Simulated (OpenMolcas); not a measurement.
# Ru³⁺ among point charges: CASSCF and CASPT2 levels and susceptibility, part 2 of 2

How does a field of 6 point charges split the states of Ru³⁺, and what χT follows?

OpenMolcas 26.06; ANO-RCC-VTZP, DKH2, active space 5 electrons in 5 orbitals (4d), orbitals: per spin and parity. Surroundings: 6 point charges of -0.85 e arranged as a trigonal prism (D3h), 2.03 Å from the ion, with a polar angle of 56.5° against the regular 49.1°. The steps go on from the part before.

## 7. CASPT2: IPEA 0.25, imaginary shift 0.1 (closed shells correlated: 4s 4p)

a.inp

```
>>> COPY JOB001 $Project.JobIph
&CASPT2
Multistate=1 1
Frozen=14
IPEA=0.25
Imaginary=0.1
MaxIter=60
WThr=0.0 0.3 0.05
PrWF=0.5
NoMix
>>> COPY JOB002 $Project.JobIph
&CASPT2
Multistate=24 1 2 3 4 5 6 7 8 9 10 11 12 13 14 15 16 17 18 19 20 21 22
23 24
NoMult
Frozen=14
IPEA=0.25
Imaginary=0.1
MaxIter=60
WThr=0.0 0.3 0.05
PrWF=0.5
NoMix
>>> COPY JOB003 $Project.JobIph
&CASPT2
Multistate=75 1 2 3 4 5 6 7 8 9 10 11 12 13 14 15 16 17 18 19 20 21 22
23 24 25 26 27 28 29 30 31 32 33 34 35 36 37 38 39 40 41 42 43 44 45 46
47 48 49 50 51 52 53 54 55 56 57 58 59 60 61 62 63 64 65 66 67 68 69 70
71 72 73 74 75
NoMult
Frozen=14
IPEA=0.25
Imaginary=0.1
MaxIter=60
WThr=0.0 0.3 0.05
PrWF=0.5
NoMix
```

The log of the run:

```text
Orbital specifications:
      -----------------------

      Symmetry species                           1
                                                 a
      Frozen orbitals                           14
      Inactive orbitals                          4
      Active orbitals                            5
      Secondary orbitals                        45
      Deleted orbitals                           0
      Number of basis functions                 68
Type of calculation                        SS-CASPT2
      Fock operator                              state-specific
      IPEA shift                                 0.25
      Real shift                                 0.00
      Imaginary shift                            0.10
      The input orbitals will be transformed to quasi-canonical
Reference energy:       -4529.5871243758
      E2 (Non-variational):      -0.3627623899
      Shift correction:          -0.0001224021
      E2 (Variational):          -0.3628847920
      Total energy:           -4529.9500091678
      Residual norm:              0.0000004409
      Reference weight:           0.94225
      Contributions to the CASPT2 correlation energy
      Active & Virtual Only:         -0.0646804644
      One Inactive Excited:          -0.1868697679
      Two Inactive Excited:          -0.1112121576
::    CASPT2 Root  1     Total energy:  -4529.95000917
Orbital specifications:
      -----------------------

      Symmetry species                           1
                                                 a
      Frozen orbitals                           14
      Inactive orbitals                          4
      Active orbitals                            5
      Secondary orbitals                        45
      Deleted orbitals                           0
      Number of basis functions                 68
Type of calculation                        SS-CASPT2
      Fock operator                              state-specific
      IPEA shift                                 0.25
      Real shift                                 0.00
      Imaginary shift                            0.10
      The input orbitals will be transformed to quasi-canonical
Reference energy:       -4529.4652257620
      E2 (Non-variational):      -0.3773415513
      Shift correction:          -0.0001465249
      E2 (Variational):          -0.3774880763
      Total energy:           -4529.8427138383
      Residual norm:              0.0000001595
      Reference weight:           0.93848
      Contributions to the CASPT2 correlation energy
      Active & Virtual Only:         -0.0741738244
      One Inactive Excited:          -0.1909084699
      Two Inactive Excited:          -0.1122592570
Reference energy:       -4529.4652257500
      E2 (Non-variational):      -0.3773414668
      Shift correction:          -0.0001465341
      E2 (Variational):          -0.3774880009
      Total energy:           -4529.8427137509
      Residual norm:              0.0000001595
      Reference weight:           0.93848
      Contributions to the CASPT2 correlation energy
      Active & Virtual Only:         -0.0741738369
      One Inactive Excited:          -0.1909083878
      Two Inactive Excited:          -0.1122592421
::    CASPT2 Root  1     Total energy:  -4529.84271384
::    CASPT2 Root  2     Total energy:  -4529.84271375
::    CASPT2 Root  3     Total energy:  -4529.84070221
::    CASPT2 Root  4     Total energy:  -4529.84072067
::    CASPT2 Root  5     Total energy:  -4529.84066769
::    CASPT2 Root  6     Total energy:  -4529.84067660
::    CASPT2 Root  7     Total energy:  -4529.84015907
::    CASPT2 Root  8     Total energy:  -4529.84050131
::    CASPT2 Root  9     Total energy:  -4529.84032201
::    CASPT2 Root 10     Total energy:  -4529.82390990
::    CASPT2 Root 11     Total energy:  -4529.81796235
::    CASPT2 Root 12     Total energy:  -4529.81796302
::    CASPT2 Root 13     Total energy:  -4529.82037398
::    CASPT2 Root 14     Total energy:  -4529.82100542
::    CASPT2 Root 15     Total energy:  -4529.82104618
::    CASPT2 Root 16     Total energy:  -4529.81873860
::    CASPT2 Root 17     Total energy:  -4529.81873978
::    CASPT2 Root 18     Total energy:  -4529.77036409
::    CASPT2 Root 19     Total energy:  -4529.77031868
::    CASPT2 Root 20     Total energy:  -4529.77014821
::    CASPT2 Root 21     Total energy:  -4529.77006955
::    CASPT2 Root 22     Total energy:  -4529.77021029
::    CASPT2 Root 23     Total energy:  -4529.76918685
::    CASPT2 Root 24     Total energy:  -4529.76918781
Orbital specifications:
      -----------------------

      Symmetry species                           1
                                                 a
      Frozen orbitals                           14
      Inactive orbitals                          4
      Active orbitals                            5
      Secondary orbitals                        45
      Deleted orbitals                           0
      Number of basis functions                 68
Type of calculation                        SS-CASPT2
      Fock operator                              state-specific
      IPEA shift                                 0.25
      Real shift                                 0.00
      Imaginary shift                            0.10
      The input orbitals will be transformed to quasi-canonical
Reference energy:       -4529.4101103202
      E2 (Non-variational):      -0.3818385150
      Shift correction:          -0.0001420732
      E2 (Variational):          -0.3819805882
      Total energy:           -4529.7920909084
      Residual norm:              0.0000000902
      Reference weight:           0.93762
      Contributions to the CASPT2 correlation energy
      Active & Virtual Only:         -0.0720548962
      One Inactive Excited:          -0.2027210533
      Two Inactive Excited:          -0.1070625655
Reference energy:       -4529.4101103202
      E2 (Non-variational):      -0.3818385317
      Shift correction:          -0.0001420700
      E2 (Variational):          -0.3819806017
      Total energy:           -4529.7920909219
      Residual norm:              0.0000000902
      Reference weight:           0.93762
      Contributions to the CASPT2 correlation energy
      Active & Virtual Only:         -0.0720548305
      One Inactive Excited:          -0.2027211357
      Two Inactive Excited:          -0.1070625655
::    CASPT2 Root  1     Total energy:  -4529.79209091
::    CASPT2 Root  2     Total energy:  -4529.79209092
::    CASPT2 Root  3     Total energy:  -4529.79039717
::    CASPT2 Root  4     Total energy:  -4529.79046016
::    CASPT2 Root  5     Total energy:  -4529.78993586
::    CASPT2 Root  6     Total energy:  -4529.78990468
::    CASPT2 Root  7     Total energy:  -4529.78970642
::    CASPT2 Root  8     Total energy:  -4529.78975572
::    CASPT2 Root  9     Total energy:  -4529.78891473
::    CASPT2 Root 10     Total energy:  -4529.78901610
::    CASPT2 Root 11     Total energy:  -4529.78778717
::    CASPT2 Root 12     Total energy:  -4529.79066563
::    CASPT2 Root 13     Total energy:  -4529.78868640
::    CASPT2 Root 14     Total energy:  -4529.77688867
::    CASPT2 Root 15     Total energy:  -4529.77688846
::    CASPT2 Root 16     Total energy:  -4529.77509541
::    CASPT2 Root 17     Total energy:  -4529.77506496
::    CASPT2 Root 18     Total energy:  -4529.77302621
::    CASPT2 Root 19     Total energy:  -4529.76725072
::    CASPT2 Root 20     Total energy:  -4529.76739309
::    CASPT2 Root 21     Total energy:  -4529.76719071
::    CASPT2 Root 22     Total energy:  -4529.76546748
::    CASPT2 Root 23     Total energy:  -4529.76562104
::    CASPT2 Root 24     Total energy:  -4529.76296213
::    CASPT2 Root 25     Total energy:  -4529.76296000
::    CASPT2 Root 26     Total energy:  -4529.75717300
::    CASPT2 Root 27     Total energy:  -4529.75723286
::    CASPT2 Root 28     Total energy:  -4529.75477841
::    CASPT2 Root 29     Total energy:  -4529.75343153
::    CASPT2 Root 30     Total energy:  -4529.75343639
```

Time for this run: 21 s (1 thread, shared host).

SS-CASPT2: lowest energy less the reference's lowest, -0.3629 hartree; reference weights 0.927 to 0.942.

States without spin-orbit coupling:

```
state  degeneracy  E (cm-1)  free-ion L (%)
  6A1           1         0         S (100)
   4E           2     23549          G (87)
   4E           2     23988         G (100)
   4E           2     23997         G (100)
  4A2           1     24034         G (100)
  4A1           1     24074         G (100)
  4A1           1     24109         G (100)
  4A2           1     27676         P (100)
   4E           2     28309          D (98)
  4A1           1     28452         D (100)
   4E           2     28810          D (88)
   4E           2     28981          P (77)
   2E           2     34659          I (93)
  2A2           1     34972         I (100)
   2E           2     35024          I (92)
  2A1           1     35132          I (94)
  2A2           1     35139          I (94)
   2E           2     35177          I (96)
   2E           2     35345         I (100)
  2A1           1     35406         I (100)
  2A1           1     35604         I (100)
   2E           2     37996          D (62)
   2E           2     38392          D (80)
  2A1           1     38843         D (100)
```

With spin-orbit coupling:

```csv
E (cm-1),Degeneracy,Label,2S+1,g
0,2,E1/2,6,2.00 6.00 6.00
1,2,E3/2,6,0.00 0.00 6.00
3,2,E1/2,6,0.00 0.00 9.99
23210,2,E1/2,4,0.24 0.24 0.59
23420,2,E1/2,4,1.10 1.10 3.23
23470,2,E3/2,4,0.00 0.00 3.97
23560,2,E1/2,4,0.02 0.02 6.84
23780,2,E1/2,4,0.12 0.12 3.48
23840,2,E1/2,4,0.07 0.07 1.71
23870,2,E3/2,4,0.00 0.00 1.81
23940,2,E1/2,4,0.34 0.34 6.61
23990,2,E3/2,4,0.00 0.00 0.04
24020,2,E1/2,4,1.82 1.82 5.38
24030,2,E1/2,4,0.00 0.00 13.95
24050,2,E1/2,4,1.00 1.00 7.52
24060,2,E3/2,4,0.00 0.00 10.06
24070,2,E3/2,4,0.00 0.00 11.29
24090,2,E1/2,4,1.87 4.65 4.65
24120,2,E1/2,4,0.14 0.14 3.40
24160,2,E3/2,4,0.00 0.00 5.64
24230,2,E1/2,4,0.48 0.48 8.95
26320,2,E3/2,4,0.00 0.00 5.58
26470,2,E1/2,4,1.81 4.21 4.21
27030,2,E1/2,4,0.00 0.00 7.27
```

Powder χT (cm³ K/mol): 4.26 at 2 K, 4.35 at 5 K, 4.37 at 10 K, 4.37 at 20 K, 4.37 at 50 K, 4.37 at 100 K, 4.37 at 150 K, 4.37 at 200 K, 4.37 at 250 K, 4.37 at 300 K.

## 8. The methods side by side

A. CASSCF
B. SS-CASPT2, IPEA 0.25, imaginary shift 0.1 (closed shells correlated: 4s 4p)

```
method  ground state  first gap with spin-orbit (cm-1)  χT at 300 K
     A           6A1                               0.2         4.38
     B           6A1                               0.9         4.37
```

## 9. Outcome

What follows sums up all 2 parts.

| quantity | value |
| --- | --- |
| method | SS-CASPT2, IPEA 0.25, imaginary shift 0.1 (closed shells correlated: 4s 4p) |
| spin-free ground state | 6A1, 1-fold in its orbital part |
| lowest level | 2-fold E1/2, g = 2.00, 6.00, 6.00 |
| next level | 0.9 cm⁻¹ |
| χT at 300 K | 4.37 cm³ K/mol |
| effective moment at 300 K | 5.91 μB |

Cost by method:

```
                                              method  time of its own steps  time with the reference
                                           A. CASSCF                   22 s                     22 s
B. SS-CASPT2, IPEA 0.25, imaginary shift 0.1, +4s 4p                   21 s                     43 s
```

Times are of one thread on a shared host.

The spin-free ground state (6A1) comes to 100 % from free-ion S terms and keeps the highest spin of the shell. χT at 300 K is 4.37, against 4.39 cm³ K/mol for the spin alone, as a half-filled shell (L = 0) has no orbital moment. An active space of the d shell alone favours high spin; real ions in strong fields can be low spin. CASPT2 does not keep the components of a term degenerate, and the means are used. The field of point charges can differ much from that of real complexes. With metal d orbitals alone active, the gaps between spin states are rough; where two lie within a few thousand cm-1, their order is open. This is an electrostatic model: the charges have no orbitals.

Timing: of two timed runs behind this, the shorter took 21 s of wall time and the longer 22 s, on one thread (processor not recorded).
